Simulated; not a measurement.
Crystal: CdPbS2.

```
Pb Cd S
1.0
     4.09158    0.00000    0.00000
     0.00000    4.09158    0.00000
     0.00000    0.00000    5.79443
Pb Cd S
1 1 2
Direct
  0.50000 0.50000 0.50000
  0.00000 0.00000 0.00000
  0.50000 0.50000 0.00000
  0.00000 0.00000 0.50000
```

The cell comes from a database or a generator and needn't be the stable form of this composition.

Base run:

* Program: an electronic-structure code
* Functional: r2SCAN
* Potentials or basis: built-in PAW
* Cutoff: 500 eV (not typed: the program's choice for these potentials)
* k mesh: 7 × 7 × 5
* Occupations: fermi-dirac, width 0.05 eV
* Spin: no spin polarisation

Its results: band gap on the k mesh none (metal or under the smearing width); pressure -1.8 GPa.

Q: The run is repeated on the same cell with these changes: functional from r2SCAN to LDA; cutoff from 500 eV (not typed: the program's choice for these potentials) to 420 eV (not typed: the program's choice for these potentials). What comes out?

A: Band gap on the k mesh none (metal or under the smearing width); pressure -5.6 GPa.

Caveats: spin-orbit coupling is left out, which moves the levels of the heavy elements; the PAW data sets come from PBE, with cores solved anew for the run's functional, which leaves a small shift of forces and pressure.

Wall times with 4 atoms in the input: LDA band structure, 12 s; r2SCAN band structure, 17 s. They ran on 2 threads of Arm Neoverse V1. Launch command: `dft run input.yaml --threads 2 --pin off --max-ram 5632MiB --backend cpu --events-out ev --progress --plain --runs-dir out`. This isn't a like-for-like benchmark. The hosts were shared with other jobs. The program was a development build.
